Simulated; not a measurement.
**LaB6 (100): surface energy and levels**

Aim: for LaB6, relax the bulk, then compute energy, relaxation and work function or band edges of the (100) face.

Computed with an electronic-structure code (DFT PBEsol, scalar-relativistic, plane waves, PAW, unless a step's input says otherwise).

**Measured values to compare with.**

“Magnetostriction of AlFe2B2 in High Magnetic Fields”, 2020, arxiv:2008.00057 reports, for a powder of LaB6 at 300 K: lattice constant a 4.157 ± 0.0001 Å.

The runs below are set against these values where they give the same quantity.

### 1 Starting point

Symmetry: Pm-3m, No. 221, cubic system. Conventional cell: a = 4.157 Å, b = 4.157 Å, c = 4.157 Å, α = 90.00°, β = 90.00°, γ = 90.00°. La (site symmetry m-3m) has 24 B at 3.05 Å as nearest neighbours. B (site symmetry 4mm) has 5 B at 1.64 to 1.78 Å as nearest neighbours.

As a file:

```xyz
7
Lattice="4.1570 0.0000 0.0000 0.0000 4.1570 0.0000 0.0000 0.0000 4.1570" Properties=species:S:1:pos:R:3 pbc="T T T"
La    0.0000    0.0000    0.0000
B     0.8210    2.0785    2.0785
B     2.0785    0.8210    2.0785
B     3.3360    2.0785    2.0785
B     2.0785    3.3360    2.0785
B     2.0785    2.0785    0.8210
B     2.0785    2.0785    3.3360
```

The structure comes from the Crystallography Open Database.

### 2 A first look at the start

The input, input.yaml:

```yaml
crystal:
  lattice:
    - [4.157, 0.0, 0.0]
    - [0.0, 4.157, 0.0]
    - [0.0, 0.0, 4.157]
  atoms:
    - { symbol: La, position: [0.0, 0.0, 0.0] }
    - { symbol: B, position: [0.1975, 0.5, 0.5] }
    - { symbol: B, position: [0.5, 0.1975, 0.5] }
    - { symbol: B, position: [0.8025, 0.5, 0.5] }
    - { symbol: B, position: [0.5, 0.8025, 0.5] }
    - { symbol: B, position: [0.5, 0.5, 0.1975] }
    - { symbol: B, position: [0.5, 0.5, 0.8025] }
basis:
  ecutwfc: 420
kpoints:
  mp_grid: { grid: [4, 4, 4] }
hamiltonian:
  xc: pbesol
scf:
  occupations: { method: gaussian, width: 0.1 }
output:
  forces: true
  stress: true
  eigenvalues: true
```

Launch:

```
$ dft run input.yaml --threads 4 --pin off --max-ram 10240MiB --backend cpu --events-out ev --progress --plain --runs-dir out
```

Output (excerpt; [...] marks lines left out):

```text
Warning: RAYON_NUM_THREADS=4 ignored (pool sized by the plan → 4); use --threads N
[...]
Pseudopotentials: kind: paw
Pseudopotential: La, paw, valence charge 11, recommended cutoff 420 eV (normal), La.paw
Pseudopotential: B, paw, valence charge 3, recommended cutoff 420 eV (normal), B.paw
Functional definition: PBEsol
[...]
Crystal: 7 atoms, lattice volume = 71.836 Å³
Basis set: ecut = 420 eV, 1365 PW (Γ), exchange–correlation on 60×60×60 points (8 copies of the dense FFT grid, shifted against one another)
Bands: 22, of which v1, the nominal top of the filled ones, is band 15 counted from 1 (14 counted from 0)
Symmetry: 48 space group operations
Space group: Pm-3m (ITA 221), of the structure as read, at distance tolerance 4.2e-5 Å
[...]
  atom   2  B      0.55780200     0.00000000     0.00000000
  atom   3  B     -0.00000000     0.55780200     0.00000000
  atom   4  B     -0.55780200    -0.00000000     0.00000000
  atom   5  B      0.00000000    -0.55780200     0.00000000
  atom   6  B      0.00000000     0.00000000     0.55780200
  atom   7  B      0.00000000    -0.00000000    -0.55780200
[...]
--- Stress (GPa, compression-positive) ---
       -3.700737       0.000000      -0.000000
        0.000000      -3.700737       0.000000
        0.000000       0.000000      -3.700737
  P = ⅓ Tr σ = -3.7007 GPa (-37.007 kbar)
--- Band table (eV; the first three rows and the last of 10) ---
  k-point 0: bands = ["-20.9517", "-4.6851", "-4.6851", "-4.6851", "-3.3654", "4.1404", "4.5728", "4.5728", "4.5728", "5.0034", "5.0034", "10.2372", "10.2372", "10.2372", "12.1591", "12.1591", "12.1591", "13.4659", "13.4659", "13.8524", "14.0326"]
[...]
```

Wall time 0.57 s (4 threads of Arm Neoverse V1, shared host); peak memory 0.34 GiB.

From the probe: pressure -3.7 GPa, largest force 0.56 eV/Å, gap on this mesh none (metal). The gap decides the next run's mesh: 8×8×8 points.

### 3 The relaxation

input.yaml, as its differences from that of step 2:

```diff
@@ -16,3 +16,3 @@
 kpoints:
-  mp_grid: { grid: [4, 4, 4] }
+  mp_grid: { grid: [8, 8, 8] }
 hamiltonian:
@@ -25 +25,10 @@
   eigenvalues: true
+  write_density: true
+  write_potential: true
+  elf: true
+  volumetric_format: npy
+relax:
+  adjacent_minimum: "off"
+  f_tol: 0.005
+  max_steps: 80
+  cell: { stress_tol: 0.05 }
```

Launch:

```
$ dft run input.yaml --threads 4 --pin off --max-ram 10240MiB --backend cpu --events-out ev --progress --plain --runs-dir out
```

Output:

```text
Warning: RAYON_NUM_THREADS=4 ignored (pool sized by the plan → 4); use --threads N
Engine: dft, aarch64-unknown-linux-gnu
Pseudopotentials: kind: paw
Pseudopotential: La, paw, valence charge 11, recommended cutoff 420 eV (normal), La.paw
Pseudopotential: B, paw, valence charge 3, recommended cutoff 420 eV (normal), B.paw
Functional definition: PBEsol
  exchange = pbesol_x
  correlation = pbesol_c
Crystal: 7 atoms, lattice volume = 71.836 Å³
Basis set: ecut = 420 eV, 1365 PW (Γ), exchange–correlation on 60×60×60 points (8 copies of the dense FFT grid, shifted against one another)
Bands: 22, of which v1, the nominal top of the filled ones, is band 15 counted from 1 (14 counted from 0)
Symmetry: 48 space group operations
Space group: Pm-3m (ITA 221), of the structure as read, at distance tolerance 4.2e-5 Å
k-points: 35 of 512
Non-local potential: La, projectors of the file, l = 0: 3, l = 1: 2, l = 2: 2, l = 3: 3
Non-local potential: B, projectors of the file, l = 0: 2, l = 1: 2, l = 2: 1
PAW form: soft (Blöchl's): semilocal exchange-correlation on the pseudo side does not see the compensation charge
PAW frozen core: La, regenerated for the run's functional, and the local potential with it (the file was generated under x = pbe(κ = 0.804, μ = 0.2195149727645171), c = pbe(β = 0.06672455060314922))
PAW frozen core: B, regenerated for the run's functional, and the local potential with it (the file was generated under x = pbe(κ = 0.804, μ = 0.2195149727645171), c = pbe(β = 0.06672455060314922))
PAW one-centre angular grid: La, 590 points (default); XC on 64 Gauss nodes
PAW one-centre angular grid: B, 110 points (default); XC on 64 Gauss nodes
Initial density: superposition of atomic densities (neutral atoms: chi_scale 0, normalization atom), corrected by the library's trained network
Initial wavefunctions: pseudopotential atomic-orbital guess
Functional: x = pbesol(κ = 0.804, μ = 0.12345679012345678), c = pbesol(β = 0.046)
SCF iter   1: F=—  HF=-7081.216124 eV  |F-HF|=—  |Δ(HF+E_count)|=         —  Δρ=4.60e-3  dr2=2.33e-2  ethr=1.77e-3  ⟨swp⟩=4.6  Hψ=3489  notcnv=0
preconditioner: auto → Kerker (q_TF=auto, 2.345 Å⁻¹)  [metal: Δε(μ)=0.044 eV  Ē_g=10.521 eV  σ=0.100 eV  W_gap=0.24  n_scr=18 (ndim 8)  ℏωp=22.8 eV  f_vac=0.000  D(μ)=0.80/eV (n_scr^D=0)]
SCF iter   2: F=—  HF=-7081.210391 eV  |F-HF|=—  |Δ(HF+E_count)|=   5.73e-3  Δρ=2.63e-3  dr2=8.43e-3  ethr=8.05e-5  ⟨swp⟩=2.1  Hψ=1419  notcnv=0  defer=40
SCF iter   3: F=—  HF=-7081.207655 eV  |F-HF|=—  |Δ(HF+E_count)|=   2.74e-3  Δρ=4.14e-4  dr2=1.59e-4  ethr=2.91e-5  ⟨swp⟩=2.1  Hψ=1361  notcnv=0  defer=40
SCF iter   4: F=—  HF=-7081.207651 eV  |F-HF|=—  |Δ(HF+E_count)|=   4.60e-6  Δρ=1.05e-4  dr2=7.46e-6  ethr=5.47e-7  ⟨swp⟩=2.5  Hψ=1131  notcnv=0  defer=40
SCF iter   5: F=—  HF=-7081.207688 eV  |F-HF|=—  |Δ(HF+E_count)|=   3.70e-5  Δρ=2.53e-5  dr2=4.15e-7  ethr=2.57e-8  ⟨swp⟩=2.0  Hψ=1023  notcnv=0  defer=39
SCF iter   6: F=-7081.207688 eV  HF=-7081.207688 eV  |F-HF|=3.04e-9  |Δ(HF+E_count)|=   8.46e-8  Δρ=5.74e-6  dr2=1.71e-8  ethr=3.45e-10  ⟨swp⟩=12.7  Hψ=5369  notcnv=0
SCF 1 converged in 6 iterations: F = -7081.207688 eV  dr2 = 1.71e-8
relax step   1: F+E_penalty+E_count = -7081.20768792 eV  Δ(F+E_penalty+E_count) = +0.000e0 eV  max|allowed force component| = 6.346e-1 eV/Å  Δτ_max = 0.0000 Å  P = -3.840 GPa  Ω = 71.836 Å³  (6 SCF iters, dr2 threshold 1.00e-7 eV, accepted)
Crystal: 7 atoms, lattice volume = 70.956 Å³
Basis set: ecut = 420 eV, 1357 PW (Γ), exchange–correlation on 60×60×60 points (8 copies of the dense FFT grid, shifted against one another)
Initial density: handed on by an earlier stage of this run
Initial wavefunctions: those handed on with the density
iter 1 solved again at ethr=3.80e-5 eV; its pass at ethr=3.10e-3 eV (dr2=1.10e-2 eV) is discarded
SCF iter   1: F=—  HF=-7081.237401 eV  |F-HF|=—  |Δ(HF+E_count)|=         —  Δρ=2.44e-3  dr2=1.15e-2  ethr=3.80e-5  ⟨swp⟩=1.2  Hψ=3824  notcnv=0
preconditioner: auto → Kerker (q_TF=auto, 2.350 Å⁻¹)  [metal: Δε(μ)=0.122 eV  Ē_g=10.606 eV  σ=0.100 eV  W_gap=0.48  n_scr=18 (ndim 8)  ℏωp=22.9 eV  f_vac=0.000  D(μ)=0.78/eV (n_scr^D=0)]
SCF iter   2: F=—  HF=-7081.234958 eV  |F-HF|=—  |Δ(HF+E_count)|=   2.44e-3  Δρ=1.23e-3  dr2=3.12e-3  ethr=3.80e-5  ⟨swp⟩=2.4  Hψ=975  notcnv=0
SCF iter   3: F=—  HF=-7081.234019 eV  |F-HF|=—  |Δ(HF+E_count)|=   9.39e-4  Δρ=1.47e-4  dr2=2.83e-5  ethr=1.08e-5  ⟨swp⟩=2.1  Hψ=1121  notcnv=0
SCF iter   4: F=—  HF=-7081.234046 eV  |F-HF|=—  |Δ(HF+E_count)|=   2.71e-5  Δρ=5.49e-5  dr2=2.84e-6  ethr=9.75e-8  ⟨swp⟩=2.1  Hψ=1237  notcnv=0
SCF iter   5: F=-7081.234046 eV  HF=-7081.234046 eV  |F-HF|=3.66e-9  |Δ(HF+E_count)|=   1.49e-7  Δρ=9.56e-6  dr2=6.74e-8  ethr=2.41e-9  ⟨swp⟩=11.2  Hψ=5825  notcnv=0
SCF 2 converged in 5 iterations: F = -7081.234046 eV  dr2 = 6.74e-8
relax step   2: F+E_penalty+E_count = -7081.23404616 eV  Δ(F+E_penalty+E_count) = -2.636e-2 eV  max|allowed force component| = 3.956e-1 eV/Å  Δτ_max = 0.0033 Å  P = -1.576 GPa  Ω = 70.956 Å³  energy of the carried Pulay correction = +1.248e-3 eV  (5 SCF iters, dr2 threshold 7.00e-7 eV, accepted)
Crystal: 7 atoms, lattice volume = 70.488 Å³
iter 1 solved again at ethr=4.52e-5 eV; its pass at ethr=3.10e-3 eV (dr2=1.31e-2 eV) is discarded
SCF iter   1: F=—  HF=-7081.248428 eV  |F-HF|=—  |Δ(HF+E_count)|=         —  Δρ=3.04e-3  dr2=1.40e-2  ethr=4.52e-5  ⟨swp⟩=1.2  Hψ=3826  notcnv=0
preconditioner: auto → Resta (q_TF=auto, 2.353 Å⁻¹)  ε∞=5.7  [insulator: Δε(μ)=0.145 eV  Ē_g=10.636 eV  σ=0.100 eV  W_gap=0.53  n_scr=18 (ndim 8)  ℏωp=23.0 eV  f_vac=0.000  D(μ)=0.69/eV (n_scr^D=0)  ε∞_Penn≈5.7]
SCF iter   2: F=—  HF=-7081.244593 eV  |F-HF|=—  |Δ(HF+E_count)|=   3.84e-3  Δρ=1.25e-3  dr2=2.04e-3  ethr=4.52e-5  ⟨swp⟩=2.4  Hψ=1107  notcnv=0
SCF iter   3: F=—  HF=-7081.243887 eV  |F-HF|=—  |Δ(HF+E_count)|=   7.05e-4  Δρ=1.25e-4  dr2=1.12e-5  ethr=7.04e-6  ⟨swp⟩=2.0  Hψ=1127  notcnv=0
SCF iter   4: F=—  HF=-7081.243910 eV  |F-HF|=—  |Δ(HF+E_count)|=   2.25e-5  Δρ=4.03e-5  dr2=7.21e-7  ethr=2.41e-9  ⟨swp⟩=12.9  Hψ=7335  notcnv=0
SCF iter   5: F=-7081.243910 eV  HF=-7081.243910 eV  |F-HF|=2.52e-10  |Δ(HF+E_count)|=   5.25e-8  Δρ=4.22e-6  dr2=1.19e-8  ethr=2.41e-9  ⟨swp⟩=8.9  Hψ=4880  notcnv=0
SCF 3 converged in 5 iterations: F = -7081.243910 eV  dr2 = 1.19e-8
relax step   3: F+E_penalty+E_count = -7081.24390975 eV  Δ(F+E_penalty+E_count) = -9.864e-3 eV  max|allowed force component| = 6.064e-2 eV/Å  Δτ_max = 0.0067 Å  P = -0.087 GPa  Ω = 70.488 Å³  energy of the carried Pulay correction = +1.918e-3 eV  (5 SCF iters, dr2 threshold 7.00e-7 eV, accepted)
Crystal: 7 atoms, lattice volume = 70.406 Å³
iter 1 solved again at ethr=4.63e-7 eV; its pass at ethr=3.10e-3 eV (dr2=1.34e-4 eV) is discarded
SCF iter   1: F=—  HF=-7081.244236 eV  |F-HF|=—  |Δ(HF+E_count)|=         —  Δρ=4.19e-4  dr2=1.43e-4  ethr=4.63e-7  ⟨swp⟩=1.9  Hψ=3680  notcnv=0
preconditioner: auto → Resta (q_TF=auto, 2.353 Å⁻¹)  ε∞=5.7  [insulator: Δε(μ)=0.135 eV  Ē_g=10.596 eV  σ=0.100 eV  W_gap=0.50  n_scr=18 (ndim 8)  ℏωp=23.0 eV  f_vac=0.000  D(μ)=0.71/eV (n_scr^D=0)  ε∞_Penn≈5.7]
SCF iter   2: F=—  HF=-7081.244220 eV  |F-HF|=—  |Δ(HF+E_count)|=   1.62e-5  Δρ=2.02e-4  dr2=3.22e-5  ethr=4.63e-7  ⟨swp⟩=2.1  Hψ=950  notcnv=0
SCF iter   3: F=-7081.244207 eV  HF=-7081.244207 eV  |F-HF|=6.94e-8  |Δ(HF+E_count)|=   1.26e-5  Δρ=1.13e-5  dr2=1.40e-7  ethr=7.93e-10  ⟨swp⟩=8.8  Hψ=5711  notcnv=0
SCF 4 converged in 3 iterations: F = -7081.244207 eV  dr2 = 1.40e-7
relax step   4: F+E_penalty+E_count = -7081.24420716 eV  Δ(F+E_penalty+E_count) = -2.974e-4 eV  max|allowed force component| = 5.829e-3 eV/Å  Δτ_max = 0.0011 Å  P = +0.073 GPa  Ω = 70.406 Å³  energy of the carried Pulay correction = +2.036e-3 eV  (3 SCF iters, dr2 threshold 2.30e-7 eV, accepted)
Crystal: 7 atoms, lattice volume = 70.436 Å³
iter 1 solved again at ethr=1.53e-8 eV; its pass at ethr=3.10e-3 eV (dr2=4.43e-6 eV) is discarded
SCF iter   1: F=—  HF=-7081.244146 eV  |F-HF|=—  |Δ(HF+E_count)|=         —  Δρ=6.67e-5  dr2=4.48e-6  ethr=1.53e-8  ⟨swp⟩=2.0  Hψ=3753  notcnv=0
preconditioner: auto → Resta (q_TF=auto, 2.353 Å⁻¹)  ε∞=5.7  [insulator: Δε(μ)=0.136 eV  Ē_g=10.591 eV  σ=0.100 eV  W_gap=0.51  n_scr=18 (ndim 8)  ℏωp=23.0 eV  f_vac=0.000  D(μ)=0.71/eV (n_scr^D=0)  ε∞_Penn≈5.7]
SCF iter   2: F=—  HF=-7081.244173 eV  |F-HF|=—  |Δ(HF+E_count)|=   2.67e-5  Δρ=2.91e-5  dr2=6.93e-7  ethr=1.53e-8  ⟨swp⟩=2.3  Hψ=1063  notcnv=0
SCF iter   3: F=—  HF=-7081.244173 eV  |F-HF|=—  |Δ(HF+E_count)|=   2.53e-7  Δρ=4.40e-6  dr2=1.60e-8  ethr=2.39e-9  ⟨swp⟩=2.0  Hψ=1090  notcnv=0
SCF iter   4: F=-7081.244173 eV  HF=-7081.244173 eV  |F-HF|=1.82e-12  |Δ(HF+E_count)|=   6.27e-9  Δρ=6.40e-7  dr2=2.45e-10  ethr=4.63e-11  ⟨swp⟩=7.2  Hψ=3759  notcnv=0
SCF 5 converged in 4 iterations: F = -7081.244173 eV  dr2 = 2.45e-10
relax step   5: F+E_penalty+E_count = -7081.24417293 eV  Δ(F+E_penalty+E_count) = +3.423e-5 eV  max|allowed force component| = 2.877e-4 eV/Å  Δτ_max = 0.0001 Å  P = +0.001 GPa  Ω = 70.436 Å³  energy of the carried Pulay correction = +1.993e-3 eV  (4 SCF iters, dr2 threshold 1.34e-8 eV, accepted)
Initial wavefunctions: pseudopotential atomic-orbital guess (no wavefunctions were taken with the density)
iter 1 solved again at ethr=3.30e-8 eV; its pass at ethr=3.10e-3 eV (dr2=9.56e-6 eV) is discarded
SCF iter   1: F=—  HF=-7081.242196 eV  |F-HF|=—  |Δ(HF+E_count)|=         —  Δρ=5.24e-5  dr2=2.13e-7  ethr=3.30e-8  ⟨swp⟩=4.3  Hψ=6088  notcnv=0
preconditioner: auto → Resta (q_TF=auto, 2.353 Å⁻¹)  ε∞=5.7  [insulator: Δε(μ)=0.136 eV  Ē_g=10.592 eV  σ=0.100 eV  W_gap=0.51  n_scr=18 (ndim 8)  ℏωp=23.0 eV  f_vac=0.000  D(μ)=0.71/eV (n_scr^D=0)  ε∞_Penn≈5.7]
SCF iter   2: F=—  HF=-7081.242224 eV  |F-HF|=—  |Δ(HF+E_count)|=   2.82e-5  Δρ=2.78e-5  dr2=5.77e-8  ethr=7.35e-10  ⟨swp⟩=1.5  Hψ=848  notcnv=0
SCF iter   3: F=—  HF=-7081.242224 eV  |F-HF|=—  |Δ(HF+E_count)|=   1.58e-7  Δρ=9.49e-7  dr2=1.79e-10  ethr=1.99e-10  ⟨swp⟩=2.0  Hψ=1143  notcnv=0
SCF iter   4: F=-7081.242224 eV  HF=-7081.242224 eV  |F-HF|=4.55e-12  |Δ(HF+E_count)|=  6.09e-11  Δρ=1.27e-7  dr2=1.14e-11  ethr=1.00e-12  ⟨swp⟩=7.6  Hψ=3744  notcnv=0
SCF 6 converged in 4 iterations: F = -7081.242224 eV  dr2 = 1.14e-11
relax step   6: F+E_penalty+E_count = -7081.24222408 eV  Δ(F+E_penalty+E_count) = +1.949e-3 eV  max|allowed force component| = 9.800e-4 eV/Å  Δτ_max = 0.0000 Å  P = -0.025 GPa  Ω = 70.436 Å³  stress off target by 2.49e-2 GPa  SCF on the basis re-selected at this cell (its energy is not comparable with the rows above)  (4 SCF iters)
basis re-selected at this cell: Δ(F+E_penalty+E_count) = +1.949e-3 eV, ΔP = -0.026 GPa vs the last step (what re-selecting the basis moved, of the pressure what is left beyond the Pulay correction that the steps carried, after the strain that the cell walked since its last selection, with what the two solves' SCF thresholds leave and, on support functions, any second-order correction that the steps lacked; it is no measure of the basis error at this ecutwfc). This SCF's stress stands 2.49e-2 GPa from its target on what of the cell is left free (relax.cell.stress_tol is 5.00e-2 GPa) and its largest allowed force component is 9.80e-4 eV/Å (relax.f_tol is 5.00e-3 eV/Å): within both
SCF converged after 4 iterations
Free energy (F): -7081.242224 eV
Harris-Foulkes:  -7081.242224 eV  (|F-HF|=4.55e-12)
Internal energy: -7081.238694 eV  (E = F + TS)
E sigma→0 (E₀):  -7081.240459 eV
Entropy (-TS):   -0.003530 eV (-0.504 meV/atom)
Fermi energy:    12.165543 eV
--- Per-component energies (eV) ---
  E_band       = 52.263641
  E_kinetic    = 494.538713
  E_local      = -379.664275  (includes V_loc(G=0)·N_el)
  E_nonlocal   = 167.822853
  E_hartree    = 116.756556
  E_xc         = -334.005063
  E_vxc        = -380.685052  (∫ρ·V_xc dr)
  E_paw        = -5783.353050  (= ΣΔE_a)
  E_vpaw       = -83.261702  (= ΣTr[D̂ρ^β])
  E_aug_tail   = -0.000016  (compensation charges beyond the density's cutoff)
  E_ewald      = -1363.592187
  E_core_change = 0.257775  (= ΣΔE_core)
  E_smearing   = -0.003530  (= −TS)
  E_closure    = 0.000000  (closes the sum)
  Σ components = -7081.242224   (vs F -7081.242224, Δ=0.00e0)
--- Forces (eV/Å), atoms counted from 1 ---
  atom   1  La    -0.00000000     0.00000000     0.00000000
  atom   2  B     -0.00097995     0.00000000     0.00000000
  atom   3  B      0.00000000    -0.00097995     0.00000000
  atom   4  B      0.00097995     0.00000000    -0.00000000
  atom   5  B     -0.00000000     0.00097995    -0.00000000
  atom   6  B     -0.00000000     0.00000000    -0.00097995
  atom   7  B      0.00000000     0.00000000     0.00097995
  max |Σ_I F_I| component: 1.41e-17 eV/Å
--- Stress (GPa, compression-positive) ---
       -0.024927      -0.000000       0.000000
       -0.000000      -0.024927       0.000000
       -0.000000       0.000000      -0.024927
  P = ⅓ Tr σ = -0.0249 GPa (-0.249 kbar)
--- Band table (eV; the first three rows and the last of 35) ---
  k-point 0: bands = ["-20.6780", "-4.4150", "-4.4150", "-4.4150", "-3.3606", "4.2648", "4.7204", "4.7204", "4.7204", "5.2943", "5.2943", "10.3846", "10.3846", "10.3846", "12.4479", "12.4479", "12.4479", "13.7818", "13.7818", "14.1083", "14.2978", "14.2978"]
  k-point 1: bands = ["-20.6741", "-4.6062", "-4.4019", "-4.4019", "-3.1639", "3.4867", "4.7079", "4.7079", "4.8221", "5.3592", "6.2039", "9.9583", "9.9583", "10.4354", "11.7495", "12.9293", "12.9293", "13.8189", "14.1188", "14.1282", "14.3165", "14.3165"]
  k-point 2: bands = ["-20.6644", "-4.9386", "-4.3698", "-4.3698", "-2.8007", "2.5364", "4.6717", "4.6717", "5.0889", "5.5324", "7.4902", "9.3311", "9.3311", "10.5665", "10.7409", "13.5513", "13.5513", "13.8380", "14.1982", "14.3142", "14.3704", "14.3704"]
  k-point 34: bands = ["-20.5995", "-4.7204", "-4.7204", "-4.7204", "-2.5192", "2.2028", "2.2028", "2.2028", "7.5496", "7.5496", "7.5496", "9.8759", "9.8759", "9.8759", "13.7285", "14.0314", "14.0314", "14.0314", "14.0486", "14.0486", "14.0486", "16.7247"]
--- Relaxed structure (5 steps of the walk, 5 accepted, 1 SCFs on fresh bases) ---
  F+E_penalty+E_count = -7081.24222408 eV   max|allowed force component| = 9.800e-4 eV/Å   (the final SCF, on the basis selected at the relaxed cell)
  cell:  # Å, volume = 70.4361 Å³
    - [4.129826254510455, 1.223767985496056e-33, -1.2839532962581572e-34]
    - [1.223767985496056e-33, 4.129826254510455, 1.6049416203226965e-35]
    - [-1.2839532962581572e-34, 1.6049416203226965e-35, 4.129826254510455]
  atoms:
    - { symbol: La, position: [3.055245133640683e-19, -1.0432544358773145e-19, -7.451817399123702e-20] }
    - { symbol: B, position: [0.19967001921378807, 0.5, 0.5] }
    - { symbol: B, position: [0.5, 0.19967001921378807, 0.5] }
    - { symbol: B, position: [0.8003299807862118, 0.5, 0.5] }
    - { symbol: B, position: [0.5, 0.8003299807862118, 0.5] }
    - { symbol: B, position: [0.5, 0.5, 0.19967001921378807] }
    - { symbol: B, position: [0.5, 0.5, 0.8003299807862118] }
```

Run time: 6.6 s. Hardware: 4 threads of Arm Neoverse V1, shared host; peak memory 0.42 GiB.

The steps of the relaxation:

| step | E - E(step 1) (eV/cell) | largest force component (eV/Å) | pressure (GPa) | volume (Å³) |
| --- | --- | --- | --- | --- |
| 1 | 0.0000 | 0.6346 | -3.84 | 71.84 |
| 2 | -0.0264 | 0.3956 | -1.58 | 70.96 |
| 3 | -0.0362 | 0.0606 | -0.09 | 70.49 |
| 4 | -0.0365 | 0.0058 | 0.07 | 70.41 |
| 5 | -0.0365 | 0.0003 | 0.00 | 70.44 |
| 6 | -0.0345 | 0.0010 | -0.02 | 70.44 |

Step 1 is the start. Step 6 repeats the geometry before it on a plane-wave basis chosen anew for that cell, so its energy need not be comparable with the rows above.

|  | before | after | change |
| --- | --- | --- | --- |
| a (Å) | 4.157 | 4.130 | -0.7 % |
| b (Å) | 4.157 | 4.130 | -0.7 % |
| c (Å) | 4.157 | 4.130 | -0.7 % |
| volume (Å³/atom) | 10.26 | 10.06 | -1.9 % |
| shortest distance (Å) | 1.642 | 1.649 | +0.4 % |
| space group (0.01 Å) | Pm-3m | Pm-3m | same |

Forces and stress were held to the start's 48 operations: a distortion of lower symmetry was not tested.

Density in a lattice plane of the grid's cell (edges 4.13 and 4.13 Å, at 0.500 of the third edge), which holds B.

Values in e/Å³, 12 rows by 12 columns:
```
0.07 0.08 0.12 0.22 0.44 0.79 0.96 0.79 0.44 0.22 0.12 0.08
0.11 0.12 0.17 0.29 0.52 0.64 0.49 0.64 0.52 0.29 0.17 0.12
0.20 0.22 0.29 0.43 0.65 0.72 0.53 0.72 0.65 0.43 0.29 0.22
0.41 0.44 0.52 0.65 0.77 0.83 0.81 0.83 0.77 0.65 0.52 0.44
0.78 0.79 0.64 0.72 0.83 0.67 0.60 0.67 0.83 0.72 0.64 0.79
0.99 0.96 0.49 0.53 0.81 0.60 0.50 0.60 0.81 0.53 0.49 0.96
0.78 0.79 0.64 0.72 0.83 0.67 0.60 0.67 0.83 0.72 0.64 0.79
0.41 0.44 0.52 0.65 0.77 0.83 0.81 0.83 0.77 0.65 0.52 0.44
0.20 0.22 0.29 0.43 0.65 0.72 0.53 0.72 0.65 0.43 0.29 0.22
0.11 0.12 0.17 0.29 0.52 0.64 0.49 0.64 0.52 0.29 0.17 0.12
0.07 0.08 0.12 0.22 0.44 0.79 0.96 0.79 0.44 0.22 0.12 0.08
0.06 0.07 0.11 0.20 0.41 0.78 0.99 0.78 0.41 0.20 0.11 0.07
```
Columns run along the first of these edges and rows up along the second, over one cell in 12 and 12 even steps from the bottom left corner. Atoms in the plane (fractional): B at (0.20, 0.50), B at (0.80, 0.50), B at (0.50, 0.20), B at (0.50, 0.80).

ELF in the same plane.

Ten even steps from '0' (0.00) to '9' (0.94):
```
001123467899999876432110
111123456666666665432111
111234555421012455543211
223345666310001366654332
444456777521012577765444
766556788753235788765566
887555678764446787655578
997422467654445676422479
997300135543234553100379
997300024432223442000379
997300135543234553100379
997422467654445676422479
887555678764446787655578
766556788753235788765566
444456777521012577765444
223345666310001366654332
111234555421012455543211
111123456666666665432111
001123467899999876432110
000123468999999986432100
```
Columns run along the first of these edges and rows up along the second, over one cell in 24 and 20 even steps from the bottom left corner. Atoms in the plane (fractional): B at (0.20, 0.50), B at (0.80, 0.50), B at (0.50, 0.20), B at (0.50, 0.80).

Both are smooth fields of the valence electrons: close to the nuclei they are not physical.

The highest ELF values outside the cores: 0.94 on the B–B line, 0.8 Å from B.

(Continued in part 2 of 4.)
